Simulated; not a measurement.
# BaWO4: one candidate structure, part 3 of 3

Where does BaWO4 go from the start given, structure listed in a database for this formula (C2/c, No. 15)?

DFT PBE, scalar-relativistic, plane waves, PAW. The steps go on from the part before.

## Step 4: The relaxation

Contents of input.yaml:

```yaml
crystal:
  lattice:
    - [-2.8502728118, 2.8502728118, 6.4170267066]
    - [2.8502728118, -2.8502728118, 6.4170267066]
    - [2.8502728118, 2.8502728118, -6.4170267066]
  atoms:
    - { symbol: Ba, position: [0.75, 0.25, 0.5] }
    - { symbol: Ba, position: [0.0, 0.0, 0.0] }
    - { symbol: W, position: [0.25, 0.75, 0.5] }
    - { symbol: W, position: [0.5, 0.5, 0.0] }
    - { symbol: O, position: [0.6984302173, 0.8099146961, 0.3523910874] }
    - { symbol: O, position: [0.4575236087, 0.34603913, 0.6476089126] }
    - { symbol: O, position: [0.0515697827, 0.4400853039, 0.1476089126] }
    - { symbol: O, position: [0.2924763913, 0.90396087, 0.8523910874] }
    - { symbol: O, position: [0.5599146961, 0.7075236087, 0.6114844787] }
    - { symbol: O, position: [0.09603913, 0.9484302173, 0.3885155213] }
    - { symbol: O, position: [0.1900853039, 0.5424763913, 0.8885155213] }
    - { symbol: O, position: [0.65396087, 0.3015697827, 0.1114844787] }
basis:
  ecutwfc: 420
kpoints:
  mp_grid: { grid: [6, 6, 6] }
hamiltonian:
  xc: pbe
scf:
  occupations: { method: gaussian, width: 0.02 }
output:
  forces: true
  stress: true
  eigenvalues: true
relax:
  adjacent_minimum: "off"
  f_tol: 0.01
  max_steps: 80
  cell: { stress_tol: 0.05 }
```

Launch:

```console
dft run input.yaml --threads 1 --pin off --max-ram 2560MiB --backend cpu --events-out ev --progress --plain --runs-dir out
```

Log:

```text
Warning: RAYON_NUM_THREADS=1 ignored (pool sized by the plan → 1); use --threads N
Engine: dft, aarch64-unknown-linux-gnu
Pseudopotentials: kind: paw
Pseudopotential: Ba, paw, valence charge 10, recommended cutoff 420 eV (normal), Ba.paw
Pseudopotential: W, paw, valence charge 14, recommended cutoff 420 eV (normal), W.paw
Pseudopotential: O, paw, valence charge 6, recommended cutoff 420 eV (normal), O.paw
Functional definition: PBE
  parameter kappa = 0.804
  parameter beta = 0.06672455060314922
  exchange = pbe_x(kappa = kappa, mu = beta*pi^2/3)
  correlation = pbe_c(beta = beta)
Crystal: 12 atoms, lattice volume = 208.529 Å³
Basis set: ecut = 420 eV, 4141 PW (Γ), exchange–correlation on 108×108×108 points (8 copies of the dense FFT grid, shifted against one another)
Bands: 60, of which v1, the nominal top of the filled ones, is band 48 counted from 1 (47 counted from 0)
Symmetry: 8 space group operations
Space group: I41/a (ITA 88), of the structure as read, at distance tolerance 5.9e-5 Å
k-points: 36 of 216
Non-local potential: Ba, projectors of the file, l = 0: 3, l = 1: 2, l = 2: 2, l = 3: 2
Non-local potential: W, projectors of the file, l = 0: 3, l = 1: 2, l = 2: 2, l = 3: 1
Non-local potential: O, projectors of the file, l = 0: 2, l = 1: 2, l = 2: 1
PAW form: soft (Blöchl's): semilocal exchange-correlation on the pseudo side does not see the compensation charge
PAW one-centre angular grid: Ba, 194 points (default); XC on 64 Gauss nodes
PAW one-centre angular grid: W, 590 points (default); XC on 64 Gauss nodes
PAW one-centre angular grid: O, 110 points (default); XC on 64 Gauss nodes
Initial density: superposition of atomic densities (neutral atoms: chi_scale 0, normalization atom), corrected by the library's trained network
Initial wavefunctions: pseudopotential atomic-orbital guess
Functional: x = pbe(κ = 0.804, μ = 0.2195149727645171), c = pbe(β = 0.06672455060314922)
SCF iter   1: F=—  HF=-37220.699353 eV  |F-HF|=—  |Δ(HF+E_count)|=         —  Δρ=9.90e-4  dr2=8.24e-4  ethr=1.77e-3  ⟨swp⟩=7.3  Hψ=9693  notcnv=0  defer=3
preconditioner: auto → Resta (q_TF=auto, 2.397 Å⁻¹)  ε∞=4.4  [insulator: Δε(μ)=4.752 eV  Ē_g=12.209 eV  σ=0.020 eV  W_gap=1.00  n_scr=36 (ndim 8)  ℏωp=22.4 eV  f_vac=0.062  D(μ)=0.00/eV (n_scr^D=0)  ε∞_Penn≈4.4]
SCF iter   2: F=—  HF=-37220.701723 eV  |F-HF|=—  |Δ(HF+E_count)|=   2.37e-3  Δρ=5.65e-4  dr2=2.86e-4  ethr=8.59e-7  ⟨swp⟩=2.9  Hψ=4772  notcnv=0  defer=238
SCF iter   3: F=—  HF=-37220.702379 eV  |F-HF|=—  |Δ(HF+E_count)|=   6.56e-4  Δρ=2.53e-4  dr2=7.95e-5  ethr=2.97e-7  ⟨swp⟩=2.0  Hψ=2741  notcnv=0  defer=238
SCF iter   4: F=—  HF=-37220.702579 eV  |F-HF|=—  |Δ(HF+E_count)|=   2.00e-4  Δρ=7.55e-5  dr2=1.60e-5  ethr=8.28e-8  ⟨swp⟩=2.0  Hψ=3333  notcnv=0  defer=238
SCF iter   5: F=—  HF=-37220.702578 eV  |F-HF|=—  |Δ(HF+E_count)|=   1.41e-6  Δρ=2.82e-5  dr2=1.13e-6  ethr=1.66e-8  ⟨swp⟩=2.2  Hψ=2630  notcnv=0  defer=238
SCF iter   6: F=-37220.702579 eV  HF=-37220.702579 eV  |F-HF|=7.73e-8  |Δ(HF+E_count)|=   8.65e-7  Δρ=5.33e-6  dr2=7.86e-8  ethr=1.04e-10  ⟨swp⟩=10.4  Hψ=11724  notcnv=0
SCF 1 converged in 6 iterations: F = -37220.702579 eV  dr2 = 7.86e-8
relax step   1: F+E_penalty+E_count = -37220.70257892 eV  Δ(F+E_penalty+E_count) = +0.000e0 eV  max|allowed force component| = 7.040e-2 eV/Å  Δτ_max = 0.0000 Å  P = +0.222 GPa  Ω = 208.529 Å³  (6 SCF iters, dr2 threshold 1.00e-7 eV, accepted)
Crystal: 12 atoms, lattice volume = 207.156 Å³
Basis set: ecut = 420 eV, 4109 PW (Γ), exchange–correlation on 108×108×108 points (8 copies of the dense FFT grid, shifted against one another)
Initial density: handed on by an earlier stage of this run
Initial wavefunctions: those handed on with the density
iter 1 solved again at ethr=5.38e-6 eV; its pass at ethr=3.10e-3 eV (dr2=5.16e-3 eV) is discarded
SCF iter   1: F=—  HF=-37220.707829 eV  |F-HF|=—  |Δ(HF+E_count)|=         —  Δρ=1.29e-3  dr2=5.54e-3  ethr=5.38e-6  ⟨swp⟩=2.9  Hψ=8957  notcnv=0
preconditioner: auto → Resta (q_TF=auto, 2.400 Å⁻¹)  ε∞=4.4  [insulator: Δε(μ)=4.728 eV  Ē_g=12.199 eV  σ=0.020 eV  W_gap=1.00  n_scr=36 (ndim 8)  ℏωp=22.5 eV  f_vac=0.060  D(μ)=0.00/eV (n_scr^D=0)  ε∞_Penn≈4.4]
SCF iter   2: F=—  HF=-37220.706879 eV  |F-HF|=—  |Δ(HF+E_count)|=   9.49e-4  Δρ=7.62e-4  dr2=1.16e-3  ethr=5.38e-6  ⟨swp⟩=2.6  Hψ=3307  notcnv=0
SCF iter   3: F=—  HF=-37220.706714 eV  |F-HF|=—  |Δ(HF+E_count)|=   1.65e-4  Δρ=4.45e-4  dr2=5.16e-4  ethr=1.21e-6  ⟨swp⟩=2.0  Hψ=3453  notcnv=0
SCF iter   4: F=—  HF=-37220.706632 eV  |F-HF|=—  |Δ(HF+E_count)|=   8.21e-5  Δρ=1.01e-4  dr2=2.80e-5  ethr=5.38e-7  ⟨swp⟩=2.9  Hψ=3593  notcnv=0
SCF iter   5: F=—  HF=-37220.706626 eV  |F-HF|=—  |Δ(HF+E_count)|=   5.34e-6  Δρ=2.95e-5  dr2=1.68e-6  ethr=2.92e-8  ⟨swp⟩=2.5  Hψ=3621  notcnv=0
SCF iter   6: F=-37220.706628 eV  HF=-37220.706628 eV  |F-HF|=8.79e-8  |Δ(HF+E_count)|=   1.68e-6  Δρ=5.04e-6  dr2=6.00e-8  ethr=3.23e-10  ⟨swp⟩=8.9  Hψ=11767  notcnv=0
SCF 2 converged in 6 iterations: F = -37220.706628 eV  dr2 = 6.00e-8
relax step   2: F+E_penalty+E_count = -37220.70662816 eV  Δ(F+E_penalty+E_count) = -4.049e-3 eV  max|allowed force component| = 1.612e-2 eV/Å  Δτ_max = 0.0144 Å  P = +0.246 GPa  Ω = 207.156 Å³  energy of the carried Pulay correction = +3.915e-3 eV  (6 SCF iters, dr2 threshold 3.10e-7 eV, accepted)
Crystal: 12 atoms, lattice volume = 208.246 Å³
Basis set: ecut = 420 eV, 4133 PW (Γ), exchange–correlation on 108×108×108 points (8 copies of the dense FFT grid, shifted against one another)
iter 1 solved again at ethr=2.48e-6 eV; its pass at ethr=3.10e-3 eV (dr2=2.38e-3 eV) is discarded
SCF iter   1: F=—  HF=-37220.705391 eV  |F-HF|=—  |Δ(HF+E_count)|=         —  Δρ=8.39e-4  dr2=2.47e-3  ethr=2.48e-6  ⟨swp⟩=2.0  Hψ=8883  notcnv=0
preconditioner: auto → Resta (q_TF=auto, 2.398 Å⁻¹)  ε∞=4.4  [insulator: Δε(μ)=4.714 eV  Ē_g=12.178 eV  σ=0.020 eV  W_gap=1.00  n_scr=36 (ndim 8)  ℏωp=22.4 eV  f_vac=0.062  D(μ)=0.00/eV (n_scr^D=0)  ε∞_Penn≈4.4]
SCF iter   2: F=—  HF=-37220.704991 eV  |F-HF|=—  |Δ(HF+E_count)|=   3.99e-4  Δρ=5.01e-4  dr2=4.89e-4  ethr=2.48e-6  ⟨swp⟩=2.1  Hψ=2768  notcnv=0
SCF iter   3: F=—  HF=-37220.704913 eV  |F-HF|=—  |Δ(HF+E_count)|=   7.84e-5  Δρ=2.62e-4  dr2=2.05e-4  ethr=5.10e-7  ⟨swp⟩=2.0  Hψ=3408  notcnv=0
SCF iter   4: F=—  HF=-37220.704869 eV  |F-HF|=—  |Δ(HF+E_count)|=   4.37e-5  Δρ=6.13e-5  dr2=1.11e-5  ethr=2.13e-7  ⟨swp⟩=2.6  Hψ=3496  notcnv=0
SCF iter   5: F=—  HF=-37220.704871 eV  |F-HF|=—  |Δ(HF+E_count)|=   2.02e-6  Δρ=1.88e-5  dr2=7.21e-7  ethr=1.16e-8  ⟨swp⟩=2.9  Hψ=4029  notcnv=0
SCF iter   6: F=-37220.704872 eV  HF=-37220.704872 eV  |F-HF|=5.33e-8  |Δ(HF+E_count)|=   7.47e-7  Δρ=3.20e-6  dr2=2.58e-8  ethr=2.16e-10  ⟨swp⟩=8.5  Hψ=11211  notcnv=0
SCF 3 converged in 6 iterations: F = -37220.704872 eV  dr2 = 2.58e-8
relax step   3: F+E_penalty+E_count = -37220.70487183 eV  Δ(F+E_penalty+E_count) = +1.756e-3 eV  max|allowed force component| = 1.868e-3 eV/Å  Δτ_max = 0.0079 Å  P = +0.017 GPa  Ω = 208.246 Å³  energy of the carried Pulay correction = +8.037e-4 eV  (6 SCF iters, dr2 threshold 2.07e-7 eV, accepted)
Initial wavefunctions: pseudopotential atomic-orbital guess (no wavefunctions were taken with the density)
iter 1 solved again at ethr=1.53e-7 eV; its pass at ethr=3.10e-3 eV (dr2=1.47e-4 eV) is discarded
SCF iter   1: F=—  HF=-37220.704109 eV  |F-HF|=—  |Δ(HF+E_count)|=         —  Δρ=3.93e-5  dr2=1.78e-7  ethr=1.53e-7  ⟨swp⟩=3.3  Hψ=15908  notcnv=0
preconditioner: auto → Resta (q_TF=auto, 2.398 Å⁻¹)  ε∞=4.4  [insulator: Δε(μ)=4.723 eV  Ē_g=12.186 eV  σ=0.020 eV  W_gap=1.00  n_scr=36 (ndim 8)  ℏωp=22.4 eV  f_vac=0.062  D(μ)=0.00/eV (n_scr^D=0)  ε∞_Penn≈4.4]
SCF iter   2: F=—  HF=-37220.704149 eV  |F-HF|=—  |Δ(HF+E_count)|=   4.02e-5  Δρ=2.00e-5  dr2=5.15e-8  ethr=1.85e-10  ⟨swp⟩=2.9  Hψ=4367  notcnv=0
SCF iter   3: F=—  HF=-37220.704166 eV  |F-HF|=—  |Δ(HF+E_count)|=   1.66e-5  Δρ=2.85e-6  dr2=1.63e-8  ethr=5.37e-11  ⟨swp⟩=2.0  Hψ=3546  notcnv=0
SCF iter   4: F=—  HF=-37220.704166 eV  |F-HF|=—  |Δ(HF+E_count)|=   2.33e-8  Δρ=8.74e-7  dr2=1.58e-9  ethr=1.70e-11  ⟨swp⟩=2.0  Hψ=3071  notcnv=0
SCF iter   5: F=—  HF=-37220.704166 eV  |F-HF|=—  |Δ(HF+E_count)|=   1.21e-8  Δρ=3.26e-7  dr2=3.05e-10  ethr=1.64e-12  ⟨swp⟩=2.0  Hψ=3437  notcnv=0
SCF iter   6: F=-37220.704166 eV  HF=-37220.704166 eV  |F-HF|=1.46e-11  |Δ(HF+E_count)|=  8.15e-10  Δρ=1.22e-7  dr2=2.49e-11  ethr=1.00e-12  ⟨swp⟩=4.8  Hψ=7998  notcnv=0
SCF 4 converged in 6 iterations: F = -37220.704166 eV  dr2 = 2.49e-11
relax step   4: F+E_penalty+E_count = -37220.70416565 eV  Δ(F+E_penalty+E_count) = +7.062e-4 eV  max|allowed force component| = 1.876e-3 eV/Å  Δτ_max = 0.0000 Å  P = +0.010 GPa  Ω = 208.246 Å³  stress off target by 2.82e-2 GPa  SCF on the basis re-selected at this cell (its energy is not comparable with the rows above)  (6 SCF iters)
basis re-selected at this cell: Δ(F+E_penalty+E_count) = +7.062e-4 eV, ΔP = -0.006 GPa vs the last step (what re-selecting the basis moved, of the pressure what is left beyond the Pulay correction that the steps carried, after the strain that the cell walked since its last selection, with what the two solves' SCF thresholds leave and, on support functions, any second-order correction that the steps lacked; it is no measure of the basis error at this ecutwfc). This SCF's stress stands 2.82e-2 GPa from its target on what of the cell is left free (relax.cell.stress_tol is 5.00e-2 GPa) and its largest allowed force component is 1.88e-3 eV/Å (relax.f_tol is 1.00e-2 eV/Å): within both
SCF converged after 6 iterations
Free energy (F): -37220.704166 eV
Harris-Foulkes:  -37220.704166 eV  (|F-HF|=1.46e-11)
Internal energy: -37220.704166 eV  (E = F + TS)
E sigma→0 (E₀):  -37220.704166 eV
Fermi energy:    7.969224 eV
--- Per-component energies (eV) ---
  E_band       = -758.868091
  E_kinetic    = 2625.807111
  E_local      = -6807.694352  (includes V_loc(G=0)·N_el)
  E_nonlocal   = 496.274595
  E_hartree    = 2513.464693
  E_xc         = -1457.281921
  E_vxc        = -1496.742869  (∫ρ·V_xc dr)
  E_paw        = -28838.477381  (= ΣΔE_a)
  E_vpaw       = -603.461375  (= ΣTr[D̂ρ^β])
  E_aug_tail   = 0.019374  (compensation charges beyond the density's cutoff)
  E_ewald      = -5752.816285
  E_smearing   = -0.000000  (= −TS)
  E_closure    = 0.000000  (closes the sum)
  Σ components = -37220.704166   (vs F -37220.704166, Δ=0.00e0)
--- Forces (eV/Å), atoms counted from 1 ---
  atom   1  Ba     0.00000000    -0.00000000     0.00000000
  atom   2  Ba    -0.00000000     0.00000000    -0.00000000
  atom   3  W      0.00000000    -0.00000000     0.00000000
  atom   4  W     -0.00000000     0.00000000    -0.00000000
  atom   5  O      0.00092382     0.00187638     0.00161377
  atom   6  O     -0.00092382    -0.00187638     0.00161377
  atom   7  O     -0.00092382    -0.00187638    -0.00161377
  atom   8  O      0.00092382     0.00187638    -0.00161377
  atom   9  O     -0.00187638     0.00092382     0.00161377
  atom  10  O      0.00187638    -0.00092382     0.00161377
  atom  11  O      0.00187638    -0.00092382    -0.00161377
  atom  12  O     -0.00187638     0.00092382    -0.00161377
  max |Σ_I F_I| component: 2.17e-18 eV/Å
--- Stress (GPa, compression-positive) ---
        0.001356      -0.000000       0.000000
        0.000000       0.001356       0.000000
        0.000000       0.000000       0.028244
  P = ⅓ Tr σ = 0.0103 GPa (0.103 kbar)
--- Band table (eV; the first three rows and the last of 36) ---
  k-point 0: bands = ["-67.4913", "-67.4912", "-31.9424", "-31.9424", "-31.9410", "-31.9410", "-31.9324", "-31.9261", "-18.7713", "-18.6988", "-10.8196", "-10.4961", "-10.3376", "-10.1686", "-10.1686", "-10.1432", "-10.0455", "-10.0455", "-4.0426", "-4.0426", "-4.0242", "-3.8463", "-3.8463", "-3.8268", "2.1404", "2.2331", "2.2331", "2.3289", "2.3425", "2.6697", "2.8008", "2.8466", "2.8466", "2.8630", "3.0295", "3.0610", "4.2686", "4.4582", "4.4582", "4.7510", "4.7800", "4.7800", "4.8258", "5.1496", "5.1496", "5.3932", "5.6076", "5.6076", "10.3452", "10.5753", "10.7127", "10.9098", "11.0649", "11.7401", "11.7401", "12.1854", "12.3614", "12.3614", "12.7037", "12.9722"]
  k-point 1: bands = ["-67.4913", "-67.4912", "-31.9424", "-31.9423", "-31.9413", "-31.9411", "-31.9318", "-31.9264", "-18.7654", "-18.7031", "-10.8296", "-10.5237", "-10.3145", "-10.1713", "-10.1658", "-10.1319", "-10.0643", "-10.0309", "-4.0447", "-4.0267", "-4.0104", "-3.8639", "-3.8446", "-3.8278", "2.0824", "2.0851", "2.2770", "2.4044", "2.5369", "2.5976", "2.6880", "2.8332", "2.8492", "2.9243", "3.0326", "3.2179", "4.2246", "4.2530", "4.4196", "4.7144", "4.8302", "4.8800", "5.0123", "5.0967", "5.1909", "5.3460", "5.4545", "5.5740", "10.4445", "10.6251", "10.7177", "10.9656", "11.4539", "11.6946", "11.9776", "12.0648", "12.2381", "12.4232", "12.9100", "13.0827"]
  k-point 2: bands = ["-67.4913", "-67.4912", "-31.9423", "-31.9421", "-31.9417", "-31.9414", "-31.9305", "-31.9274", "-18.7507", "-18.7154", "-10.7913", "-10.5782", "-10.2514", "-10.1915", "-10.1729", "-10.1060", "-10.0997", "-10.0565", "-4.0399", "-4.0007", "-3.9914", "-3.9079", "-3.8580", "-3.8355", "2.0830", "2.2323", "2.3066", "2.3767", "2.4875", "2.6184", "2.6424", "2.8003", "2.8391", "2.9962", "3.0618", "3.3389", "4.1921", "4.2966", "4.3224", "4.6735", "4.8611", "4.9188", "4.9777", "5.1369", "5.2445", "5.2850", "5.3591", "5.4640", "10.4940", "10.5710", "10.7747", "10.9828", "11.6458", "11.7536", "11.9735", "12.2771", "12.5003", "12.5801", "12.8480", "13.1916"]
  k-point 35: bands = ["-67.4913", "-67.4913", "-31.9433", "-31.9433", "-31.9401", "-31.9401", "-31.9292", "-31.9292", "-18.7349", "-18.7349", "-10.7488", "-10.7488", "-10.1865", "-10.1865", "-10.1429", "-10.1429", "-10.0259", "-10.0259", "-4.0221", "-4.0221", "-3.9240", "-3.9240", "-3.8772", "-3.8772", "2.1418", "2.1418", "2.3314", "2.3314", "2.4625", "2.4625", "2.6861", "2.6861", "2.7472", "2.7472", "3.4685", "3.4685", "4.1021", "4.1021", "4.2631", "4.2631", "4.9617", "4.9617", "5.3086", "5.3086", "5.3620", "5.3620", "5.5095", "5.5095", "10.3309", "10.3309", "10.6162", "10.6162", "11.6925", "11.6925", "12.5072", "12.5072", "12.5613", "12.5613", "12.6921", "12.6921"]
--- Relaxed structure (3 steps of the walk, 3 accepted, 1 SCFs on fresh bases) ---
  F+E_penalty+E_count = -37220.70416565 eV   max|allowed force component| = 1.876e-3 eV/Å   (the final SCF, on the basis selected at the relaxed cell)
  cell:  # Å, volume = 208.2465 Å³
    - [-2.8449275583598577, 2.8449275583598577, 6.43243231220245]
    - [2.8449275583598577, -2.8449275583598577, 6.43243231220245]
    - [2.8449275583598577, 2.8449275583598577, -6.43243231220245]
  atoms:
    - { symbol: Ba, position: [0.75, 0.25000000000000006, 0.5] }
    - { symbol: Ba, position: [-1.6287934562302848e-20, 9.863561901400704e-21, -7.924695898097226e-22] }
    - { symbol: W, position: [0.25000000000000006, 0.75, 0.5] }
    - { symbol: W, position: [0.5000000000000001, 0.5000000000000001, -7.924695898088409e-22] }
    - { symbol: O, position: [0.6993545993751623, 0.8101297227480962, 0.35391513944039876] }
    - { symbol: O, position: [0.4562145833076973, 0.3454394599347634, 0.6460848605596011] }
    - { symbol: O, position: [0.05064540062483791, 0.43987027725190386, 0.14608486055960124] }
    - { symbol: O, position: [0.2937854166923026, 0.9045605400652366, 0.8539151394403988] }
    - { symbol: O, position: [0.5601297227480961, 0.7062145833076974, 0.6107751233729339] }
    - { symbol: O, position: [0.09543945993476338, 0.9493545993751622, 0.389224876627066] }
    - { symbol: O, position: [0.1898702772519038, 0.5437854166923026, 0.8892248766270661] }
    - { symbol: O, position: [0.6545605400652366, 0.30064540062483786, 0.11077512337293402] }
```

Wall time 2.4 min (1 thread of Arm Neoverse V1, shared host); peak memory 0.71 GiB.

The steps of the relaxation:

```
step  energy from step 1 (eV/cell)  largest force component (eV/Å)  pressure (GPa)  volume (Å³)
   1                        0.0000                          0.0704            0.22       208.53
   2                       -0.0040                          0.0161            0.25       207.16
   3                       -0.0023                          0.0019            0.02       208.25
   4                       -0.0016                          0.0019            0.01       208.25
```

Step 1 is the start. Step 4 repeats the geometry before it on a plane-wave basis chosen anew for that cell, so its energy need not be comparable with the rows above.

Lengths and angles in the start's conventional setting:

|  | before | after | change |
| --- | --- | --- | --- |
| a (Å) | 5.701 | 5.690 | -0.2 % |
| b (Å) | 5.701 | 5.690 | -0.2 % |
| c (Å) | 12.834 | 12.865 | +0.2 % |
| volume (Å³/atom) | 17.38 | 17.35 | -0.1 % |
| shortest distance (Å) | 1.795 | 1.797 | +0.1 % |
| space group (0.01 Å) | I4_1/a | I4_1/a | same |

The run keeps the 8 symmetry operations of the start, so it could not have lowered the symmetry.

## Step 5: Changed: xc rpbe, occupations.method fermi_dirac, occupations.width 0.05, chi_scale 0.3, ecutwfc left out

Contents of input.yaml:

```yaml
crystal:
  lattice:
    - [-2.8449275584, 2.8449275584, 6.4324323122]
    - [2.8449275584, -2.8449275584, 6.4324323122]
    - [2.8449275584, 2.8449275584, -6.4324323122]
  atoms:
    - { symbol: Ba, position: [0.75, 0.25, 0.5] }
    - { symbol: Ba, position: [0.0, 0.0, 0.0] }
    - { symbol: W, position: [0.25, 0.75, 0.5] }
    - { symbol: W, position: [0.5, 0.5, 0.0] }
    - { symbol: O, position: [0.6993545994, 0.8101297227, 0.3539151394] }
    - { symbol: O, position: [0.4562145833, 0.3454394599, 0.6460848606] }
    - { symbol: O, position: [0.0506454006, 0.4398702773, 0.1460848606] }
    - { symbol: O, position: [0.2937854167, 0.9045605401, 0.8539151394] }
    - { symbol: O, position: [0.5601297227, 0.7062145833, 0.6107751234] }
    - { symbol: O, position: [0.0954394599, 0.9493545994, 0.3892248766] }
    - { symbol: O, position: [0.1898702773, 0.5437854167, 0.8892248766] }
    - { symbol: O, position: [0.6545605401, 0.3006454006, 0.1107751234] }
kpoints:
  mp_grid: { grid: [6, 6, 6] }
hamiltonian:
  xc: rpbe
scf:
  occupations: { method: fermi_dirac, width: 0.05 }
  initial_density: { chi_scale: 0.3 }
output:
  forces: true
  eigenvalues: true
  stress: true
```

Launch:

```console
dft run input.yaml --threads 1 --pin off --max-ram 2560MiB --backend cpu --events-out ev --progress --plain --runs-dir out
```

Log (excerpt; [...] marks lines left out):

```text
Warning: RAYON_NUM_THREADS=1 ignored (pool sized by the plan → 1); use --threads N
[...]
[... 4 set-up lines as earlier in the session ...]
Functional definition: RPBE
[...]
Crystal: 12 atoms, lattice volume = 208.246 Å³
[...]
  atom   5  O      0.06946965     0.03294918     0.04851057
  atom   6  O     -0.06946965    -0.03294918     0.04851057
  atom   7  O     -0.06946965    -0.03294918    -0.04851057
  atom   8  O      0.06946965     0.03294918    -0.04851057
[...]
--- Stress (GPa, compression-positive) ---
        2.992014      -0.000000       0.000000
        0.000000       2.992014       0.000000
        0.000000       0.000000       3.086282
  P = ⅓ Tr σ = 3.0234 GPa (30.234 kbar)
--- Band table (eV; the first three rows and the last of 36) ---
[...]
```

It took 84 s on 1 thread of Arm Neoverse V1, shared host; peak memory 0.68 GiB.

| run | ending | energy change | pressure (GPa) | gap (eV) | force (eV/Å) | cycles | time |
| --- | --- | --- | --- | --- | --- | --- | --- |
| step 4 | converged | - | 0.0 | 4.72 | 0.00 | - | 2.4 min |
| variant | converged | not comparable | 3.0 | 4.78 | 0.09 | 13 | 84 s |

After a change of functional the difference of the totals has no physical meaning; the pressure goes from 0.0 to 3.0 GPa, the gap on the mesh goes from 4.72 to 4.78 eV and the largest force goes from 0.00 to 0.09 eV/Å. The smearing changed too.

## Step 6: Results

The summary covers parts 1 to 3. Changes of volume or cell count from the first structure of part 1.

Formation energies count from the elements, computed with the same settings in runs not shown here.

| quantity | value |
| --- | --- |
| cell (conventional) | a = 5.690 Å, b = 5.690 Å, c = 12.865 Å, α = 90.00°, β = 90.00°, γ = 90.00° |
| space group | I4_1/a (No. 88) |
| volume | 17.35 Å³/atom |
| gap on the mesh | 4.72 eV |
| formation energy from the elements | -2.686 eV/atom |

In words: The structure ended in another space group than at the start: C2/c to I4_1/a. With -2.69 eV/atom it lies under the elements, which doesn't yet make it stable against other compounds of them. These runs have no spin-orbit coupling; with W it would split and shift bands.

These are semilocal Kohn-Sham gaps, which aren't the measured quantity. Such gaps usually fall short of the measured ones.
